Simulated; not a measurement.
# Cu on Pd (Palladium) (111), part 2 of 4

The task, for Pd (Palladium): cut and relax a (111) slab, then compare the adsorption sites of Cu.


### 4 Cu put at a top (Pd) site

Input file input.yaml:

```yaml
crystal:
  lattice:
    - [2.714547444, 0.0, 0.0]
    - [-1.357273722, 2.3508670462, 0.0]
    - [0.0, 0.0, 25.6492561203]
  atoms:
    - { symbol: Pd, position: [0.6666666667, 0.3333333333, 0.3313936264] }
    - { symbol: Pd, position: [0.3333333333, 0.6666666667, 0.4178062185] }
    - { symbol: Pd, position: [0.0, 0.0, 0.5036621653] }
    - { symbol: Pd, position: [0.6666666667, 0.3333333333, 0.5900708579] }
    - { symbol: Cu, position: [0.6666666667, 0.3333333333, 0.6961168183] }
basis:
  ecutwfc: 420
kpoints:
  mp_grid: { grid: [12, 12, 1] }
hamiltonian:
  xc: lda
scf:
  occupations: { method: gaussian, width: 0.1 }
output:
  forces: true
  eigenvalues: true
  write_density: true
  write_potential: true
  elf: true
  volumetric_format: npy
relax:
  adjacent_minimum: "off"
  f_tol: 0.03
  max_steps: 70
  constraints: [{ sites: [0, 1] }]
efield:
  axis: 3
  dipole_correction: true
```

On the command line:

```
$ dft run input.yaml --threads 2 --pin off --max-ram 5120MiB --backend cpu --events-out ev --progress --plain --runs-dir out
```

What it wrote:

```text
Warning: RAYON_NUM_THREADS=2 ignored (pool sized by the plan → 2); use --threads N
Engine: dft, aarch64-unknown-linux-gnu
Pseudopotentials: kind: paw
Pseudopotential: Pd, paw, valence charge 18, recommended cutoff 420 eV (normal), Pd.paw
Pseudopotential: Cu, paw, valence charge 19, recommended cutoff 420 eV (normal), Cu.paw
Functional definition: SPW92
  exchange = slater_x
  correlation = pw_c
Crystal: 5 atoms, lattice volume = 163.682 Å³
Basis set: ecut = 420 eV, 3235 PW (Γ)
Bands: 55, of which v1, the nominal top of the filled ones, is band 46 counted from 1 (45 counted from 0)
Symmetry: 6 space group operations
Space group: P3m1 (ITA 156), of the structure as read, at distance tolerance 5.5e-5 Å
k-points: 19 of 144 (time reversal used)
Non-local potential: Pd, projectors of the file, l = 0: 2, l = 1: 2, l = 2: 2, l = 3: 1
Non-local potential: Cu, projectors of the file, l = 0: 3, l = 1: 2, l = 2: 3, l = 3: 1
PAW form: soft (Blöchl's): semilocal exchange-correlation on the pseudo side does not see the compensation charge
PAW frozen core: Pd, regenerated for the run's functional, and the local potential with it (the file was generated under x = pbe(κ = 0.804, μ = 0.2195149727645171), c = pbe(β = 0.06672455060314922))
PAW frozen core: Cu, regenerated for the run's functional, and the local potential with it (the file was generated under x = pbe(κ = 0.804, μ = 0.2195149727645171), c = pbe(β = 0.06672455060314922))
PAW one-centre angular grid: Pd, 590 points (default); XC on 64 Gauss nodes
PAW one-centre angular grid: Cu, 590 points (default); XC on 64 Gauss nodes
Initial density: superposition of atomic densities (neutral atoms: chi_scale 0, normalization atom), corrected by the library's trained network
Initial wavefunctions: pseudopotential atomic-orbital guess
Functional: x = slater, c = lda
SCF iter   1: F=—  HF=-33931.920362 eV  |F-HF|=—  |Δ(HF+E_count)|=         —  Δρ=1.59e-2  dr2=2.83e0  ethr=1.77e-3  p=0.015 e·Å  D=1.61e-2 V/Å  ΔV_dip=-0.41 eV  dr2_dipole=8.24e-2  V_vac-E_F(+/−)=4.70/5.11 eV  ⟨swp⟩=8.7  Hψ=4763  notcnv=0  defer=10
efield: sawtooth ramp at fractional position 0.9638 (placed from the atoms, in the widest stretch of the axis that holds none; the zero of the levels goes with the place), width 0.1000; the density the first Hamiltonian is built on has a dipole p = 0.015 e·Å; the dipole correction subtracts the counter field D = 1.61e-2 V/Å, which shifts the + side's vacuum level by -0.41 eV against the − side's; the planar-averaged density in the ramp window peaks in size at 7.7e-5 e/Å³
preconditioner: auto → LDOS  [metal: Δε(μ)=0.010 eV  Ē_g=7.338 eV  σ=0.100 eV  W_gap=0.06  n_scr=20 (ndim 8)  ℏωp=20.7 eV  f_vac=0.514  D(μ)=11.67/eV (n_scr^D=142)  β→1.0]
SCF iter   2: F=—  HF=-33931.921918 eV  |F-HF|=—  |Δ(HF+E_count)|=   1.56e-3  Δρ=1.94e-2  dr2=8.66e-1  ethr=1.77e-3  p=0.021 e·Å  D=2.37e-2 V/Å  ΔV_dip=-0.61 eV  dr2_dipole=2.25e-2  V_vac-E_F(+/−)=4.88/5.49 eV  ⟨swp⟩=2.4  Hψ=1673  notcnv=0  defer=57
SCF iter   3: F=—  HF=-33931.841706 eV  |F-HF|=—  |Δ(HF+E_count)|=   8.02e-2  Δρ=6.49e-3  dr2=3.10e-1  ethr=9.51e-4  p=0.022 e·Å  D=2.43e-2 V/Å  ΔV_dip=-0.62 eV  dr2_dipole=1.19e-5  V_vac-E_F(+/−)=4.86/5.48 eV  ⟨swp⟩=2.0  Hψ=1402  notcnv=0  defer=57
SCF iter   4: F=—  HF=-33931.832429 eV  |F-HF|=—  |Δ(HF+E_count)|=   9.28e-3  Δρ=4.62e-3  dr2=1.13e-1  ethr=3.41e-4  p=0.020 e·Å  D=2.16e-2 V/Å  ΔV_dip=-0.55 eV  dr2_dipole=3.16e-4  V_vac-E_F(+/−)=4.96/5.51 eV  ⟨swp⟩=1.9  Hψ=1265  notcnv=0  defer=54
SCF iter   5: F=—  HF=-33931.829666 eV  |F-HF|=—  |Δ(HF+E_count)|=   2.76e-3  Δρ=1.83e-3  dr2=2.00e-2  ethr=1.24e-4  p=0.021 e·Å  D=2.28e-2 V/Å  ΔV_dip=-0.58 eV  dr2_dipole=4.40e-3  V_vac-E_F(+/−)=4.99/5.57 eV  ⟨swp⟩=1.2  Hψ=989  notcnv=0  defer=54
SCF iter   6: F=—  HF=-33931.829906 eV  |F-HF|=—  |Δ(HF+E_count)|=   2.39e-4  Δρ=1.65e-3  dr2=5.91e-3  ethr=2.20e-5  p=0.021 e·Å  D=2.34e-2 V/Å  ΔV_dip=-0.60 eV  dr2_dipole=1.09e-3  V_vac-E_F(+/−)=5.01/5.61 eV  ⟨swp⟩=2.1  Hψ=1287  notcnv=0  defer=54
SCF iter   7: F=—  HF=-33931.829310 eV  |F-HF|=—  |Δ(HF+E_count)|=   5.95e-4  Δρ=4.61e-4  dr2=8.94e-4  ethr=6.49e-6  p=0.021 e·Å  D=2.31e-2 V/Å  ΔV_dip=-0.59 eV  dr2_dipole=1.51e-5  V_vac-E_F(+/−)=5.02/5.62 eV  ⟨swp⟩=2.0  Hψ=1295  notcnv=0  defer=54
SCF iter   8: F=—  HF=-33931.829352 eV  |F-HF|=—  |Δ(HF+E_count)|=   4.14e-5  Δρ=2.39e-4  dr2=2.14e-4  ethr=9.82e-7  p=0.021 e·Å  D=2.32e-2 V/Å  ΔV_dip=-0.59 eV  dr2_dipole=1.63e-5  V_vac-E_F(+/−)=5.02/5.62 eV  ⟨swp⟩=2.2  Hψ=1291  notcnv=0  defer=54
SCF iter   9: F=—  HF=-33931.829345 eV  |F-HF|=—  |Δ(HF+E_count)|=   6.47e-6  Δρ=9.15e-5  dr2=8.87e-5  ethr=2.35e-7  p=0.021 e·Å  D=2.32e-2 V/Å  ΔV_dip=-0.59 eV  dr2_dipole=7.00e-6  V_vac-E_F(+/−)=5.02/5.62 eV  ⟨swp⟩=1.7  Hψ=1162  notcnv=0  defer=54
SCF iter  10: F=-33931.829331 eV  HF=-33931.829346 eV  |F-HF|=1.49e-5  |Δ(HF+E_count)|=   4.94e-7  Δρ=7.54e-5  dr2=1.33e-5  ethr=2.47e-8  p=0.021 e·Å  D=2.31e-2 V/Å  ΔV_dip=-0.59 eV  dr2_dipole=1.77e-6  V_vac-E_F(+/−)=5.02/5.62 eV  ⟨swp⟩=20.9  Hψ=10278  notcnv=0
SCF 1 converged in 10 iterations: F = -33931.829331 eV  dr2 = 1.33e-5
relax step   1: F+E_penalty+E_count = -33931.82933068 eV  Δ(F+E_penalty+E_count) = +0.000e0 eV  max|allowed force component| = 8.854e-1 eV/Å  Δτ_max = 0.0000 Å  (10 SCF iters, dr2 threshold 2.25e-5 eV, accepted)
[... 15 lines left out ...]
relax step   2: F+E_penalty+E_count = -33932.00556945 eV  Δ(F+E_penalty+E_count) = -1.762e-1 eV  max|allowed force component| = 2.684e-1 eV/Å  Δτ_max = 0.1947 Å  (8 SCF iters, dr2 threshold 4.90e-5 eV, accepted)
[... 13 lines left out ...]
relax step   3: F+E_penalty+E_count = -33932.01494958 eV  Δ(F+E_penalty+E_count) = -9.380e-3 eV  max|allowed force component| = 2.030e-1 eV/Å  Δτ_max = 0.1616 Å  (9 SCF iters, dr2 threshold 4.50e-6 eV, accepted)
[... 15 lines left out ...]
relax step   4: F+E_penalty+E_count = -33932.01857325 eV  Δ(F+E_penalty+E_count) = -3.624e-3 eV  max|allowed force component| = 5.948e-3 eV/Å  Δτ_max = 0.0457 Å  (10 SCF iters, dr2 threshold 3.79e-6 eV, accepted)
[... 6 lines left out ...]
relax step   5: F+E_penalty+E_count = -33932.01857328 eV  Δ(F+E_penalty+E_count) = -3.141e-8 eV  max|allowed force component| = 5.872e-3 eV/Å  Δτ_max = 0.0000 Å  (2 SCF iters, accepted)
WARN: The output density's exchange-correlation potential varies sharply where the density is thin. Do not read a vacuum level from v_tot or v_xc, or from such a field of the output density. On a cell that repeats whose density bears no net charge and no dipole along the vacuum's axis use v_es (v_loc + v_h of the components); under efield.dipole_correction with no amplitude use v_es + v_field, which holds any external_charges[].barrier, or the levels of the report's work_function block, which leave it out; under a non-zero efield.amplitude the vacuum is tilted and has no level; on a cell that repeats and bears such a dipole with no correction it is tilted too, and efield.dipole_correction with no amplitude gives each side of its ramp a level where efield: is served; in a cell that repeats whose density bears a net charge (total_charge, or a fill off its count) it is curved and has none; of a slab under crystal.periodic whose density bears no net charge use v_es, which has a level on each side, short of where the two are joined; of another it falls or rises all the way out and has none; of a slab beside external_charges read slab_vacuum_level instead, which it has where they leave it neutral. The grid or the basis barely resolves most such structure, and the values can differ between equally converged runs; as a rule a tighter scf.convergence.dr2_threshold does not remove it. Where the density itself ripples (under the LDA too) a higher basis.ecutwfc lessens it. The files hold the spikes' plane waves up to the density's cutoff. Files: v_tot_of_output_density and the like, and their columns of v_z.tsv (output.write_potential); v_xc_of_output_density and the like, and their columns of v_comp_z.tsv (output.write_potential_components). Measured: with its Gaussian average of σ = 0.25 Å subtracted twice, the exchange-correlation potential is over 0.1 eV at 12 of the grid points where the equally averaged density (valence and model cores) is under 1e-3 e/Å³, and 0.124 eV at the most among them, at an averaged density of 6.9e-6 e/Å³. The input density's (outcome.potential() and, of a run that writes arrays, v_tot and v_xc) is over 0.1 eV, so measured, at 12 points of its own thin density, 0.124 eV at the most. See output.write_potential in the manual, Limitations
SCF converged after 2 iterations
Free energy (F): -33932.018573 eV
Harris-Foulkes:  -33932.018573 eV  (|F-HF|=4.73e-8)
Internal energy: -33931.974866 eV  (E = F + TS)
E sigma→0 (E₀):  -33931.996720 eV
Entropy (-TS):   -0.043707 eV (-8.741 meV/atom)
Fermi energy:    5.296542 eV
Dipole field:    D = 0.032274 V/Å  (p = 0.029194 e·Å, saw-weighted, corrected)
Work function:   Φ+ = 4.7804 eV   Φ− = 5.6083 eV
Levels:          The Fermi level and band energies are counted from a zero that moves with the ramp; work functions are not
--- Per-component energies (eV) ---
  E_band       = -2147.615471
  E_kinetic    = 2355.235576
  E_local      = -171684.357787  (includes V_loc(G=0)·N_el)
  E_nonlocal   = 1292.025795
  E_hartree    = 84318.339856
  E_xc         = -757.156517
  E_vxc        = -957.394553  (∫ρ·V_xc dr)
  E_paw        = -16090.225078  (= ΣΔE_a)
  E_vpaw       = -1790.289129  (= ΣTr[D̂ρ^β])
  E_aug_tail   = 0.001034  (compensation charges beyond the density's cutoff)
  E_efield     = 0.000471  (sawtooth field / dipole correction)
  E_vefield    = 0.469624  (∫n·V_field dr)
  E_ewald      = 66630.989189
  E_core_change = 3.172595  (= ΣΔE_core)
  E_smearing   = -0.043707  (= −TS)
  E_closure    = -0.000000  (closes the sum)
  Σ components = -33932.018573   (vs F -33932.018573, Δ=0.00e0)
--- Forces (eV/Å), atoms counted from 1 ---
  atom   1  Pd     0.00000000    -0.00000000    -0.01733164
  atom   2  Pd     0.00000000     0.00000000     0.00719925
  atom   3  Pd     0.00000000    -0.00000000     0.00306570
  atom   4  Pd    -0.00000000     0.00000000     0.00587179
  atom   5  Cu     0.00000000    -0.00000000     0.00110788
  max |Σ_I F_I| component: 8.70e-5 eV/Å
--- Band table (eV; the first three rows and the last of 19) ---
  k-point 0: bands = ["-105.7035", "-78.7989", "-78.7649", "-78.6637", "-78.4105", "-63.5248", "-63.5155", "-63.5155", "-44.7322", "-44.5238", "-44.3858", "-44.3858", "-44.3511", "-44.3511", "-44.3400", "-44.2751", "-44.2751", "-44.0888", "-44.0888", "-43.9955", "-1.9198", "-1.1042", "-0.4045", "-0.0824", "0.2200", "1.8041", "2.2602", "2.3165", "2.3165", "2.4045", "2.4045", "2.5977", "2.5977", "2.7633", "2.7663", "2.7663", "3.1863", "3.1863", "3.6024", "3.6024", "3.8621", "4.0219", "4.0219", "4.2667", "4.2667", "4.7748", "4.7748", "5.2002", "5.2002", "5.2488", "6.3058", "9.8041", "10.7219", "11.0941", "12.3280"]
[... 3 lines left out ...]
--- Relaxed structure (5 steps of the walk, 5 accepted, 0 SCFs on fresh bases) ---
  F+E_penalty+E_count = -33932.01857328 eV   max|allowed force component| = 5.872e-3 eV/Å
  atoms:
    - { symbol: Pd, position: [0.6666666666666666, 0.3333333333333333, 0.3313936263999999] }
    - { symbol: Pd, position: [0.3333333333333333, 0.6666666666666667, 0.4178062185] }
    - { symbol: Pd, position: [-3.6788961057499744e-17, -1.4802973661453342e-17, 0.5039745585620978] }
    - { symbol: Pd, position: [0.6666666666666666, 0.3333333333333333, 0.5906858913943277] }
    - { symbol: Cu, position: [0.6666666666666666, 0.3333333333333333, 0.6840038126315581] }
```

It took 59 s on 2 threads of Arm Neoverse V2, shared host; peak memory 0.47 GiB.

The steps of the relaxation:

```csv
step,E - E(step 1) (eV/cell),largest force component (eV/Å)
1,0.0000,0.8854
2,-0.1762,0.2684
3,-0.1856,0.2030
4,-0.1892,0.0059
5,-0.1892,0.0059
```

Step 1 is the start.

Read from this run: work function 4.78 eV (top face), 5.61 eV (bottom face); dipole along +c 0.029 e·Å per cell.

Plane-averaged electrostatic potential energy of an electron across the slab, counted from the Fermi level:

z (Å), V (eV) and a bar:
```
     2.56       5.61 ##############################
     2.85       5.61 ##############################
     3.42       5.61 ##############################
     3.70       5.61 ##############################
     4.27       5.61 ##############################
     4.56       5.61 ##############################
     5.13       5.60 ##############################
     5.41       5.60 ##############################
     5.98       5.55 ##############################
     6.27       5.49 ##############################
     6.84       5.01 #############################
     7.12       4.28 ############################
     7.69      -1.79 #####################
     7.98      -9.50 ############
     8.55     -19.12 
     8.83     -14.43 ######
     9.40      -0.44 #######################
     9.69       0.62 ########################
    10.26     -11.55 #########
    10.54     -17.98 #
    11.11     -13.07 #######
    11.40      -5.44 #################
    11.97      -0.09 #######################
    12.25      -5.76 ################
    12.82     -18.85 
    13.11     -17.79 ##
    13.68      -3.70 ###################
    13.96       0.56 ########################
    14.53      -7.13 ###############
    14.82     -14.66 #####
    15.39     -16.72 ###
    15.67      -9.56 ############
    16.24       2.05 ##########################
    16.53       2.20 ##########################
    17.10      -8.78 #############
    17.38     -13.77 ######
    17.95      -9.86 ###########
    18.24      -2.73 ####################
    18.81       3.39 ###########################
    19.09       4.11 ############################
    19.66       4.63 #############################
    19.95       4.71 #############################
    20.52       4.76 #############################
    20.80       4.77 #############################
    21.37       4.78 #############################
    21.66       4.78 #############################
    22.23       4.78 #############################
    22.51       4.78 #############################
    23.08       4.78 #############################
    23.37       4.78 #############################
```

Density in a lattice plane of the grid's cell (edges 2.71 and 25.65 Å, at 0.333 of the third edge), which holds Pd and Cu.

Ten even steps from '0' (0.00 e/Å³) to '9' (15.13 e/Å³):
```
000000
000000
000000
000000
000000
000292
000000
000584
000000
010000
000000
000000
000252
000010
000000
000000
000000
000000
000000
000000
```
Columns run along the first of these edges and rows up along the second, over one cell in 6 and 20 even steps from the bottom left corner. Atoms in the plane (fractional): Pd at (0.67, 0.33), Pd at (0.67, 0.59), Cu at (0.67, 0.68).

ELF in the same plane.

Values, 12 rows by 6 columns:
```
0.00 0.00 0.00 0.00 0.00 0.00
0.00 0.00 0.00 0.00 0.00 0.00
0.10 0.11 0.10 0.09 0.08 0.09
0.15 0.19 0.16 0.24 0.41 0.25
0.33 0.21 0.33 0.52 0.35 0.51
0.34 0.42 0.34 0.20 0.20 0.21
0.34 0.44 0.35 0.21 0.21 0.20
0.34 0.21 0.35 0.50 0.27 0.49
0.04 0.04 0.04 0.05 0.05 0.05
0.00 0.00 0.00 0.00 0.00 0.00
0.00 0.00 0.00 0.00 0.00 0.00
0.00 0.00 0.00 0.00 0.00 0.00
```
Columns run along the first of these edges and rows up along the second, over one cell in 6 and 12 even steps from the bottom left corner. Atoms in the plane (fractional): Pd at (0.67, 0.33), Pd at (0.67, 0.59), Cu at (0.67, 0.68).

Both are smooth fields of the valence electrons: close to the nuclei they are not physical.

(Continued in part 3 of 4.)
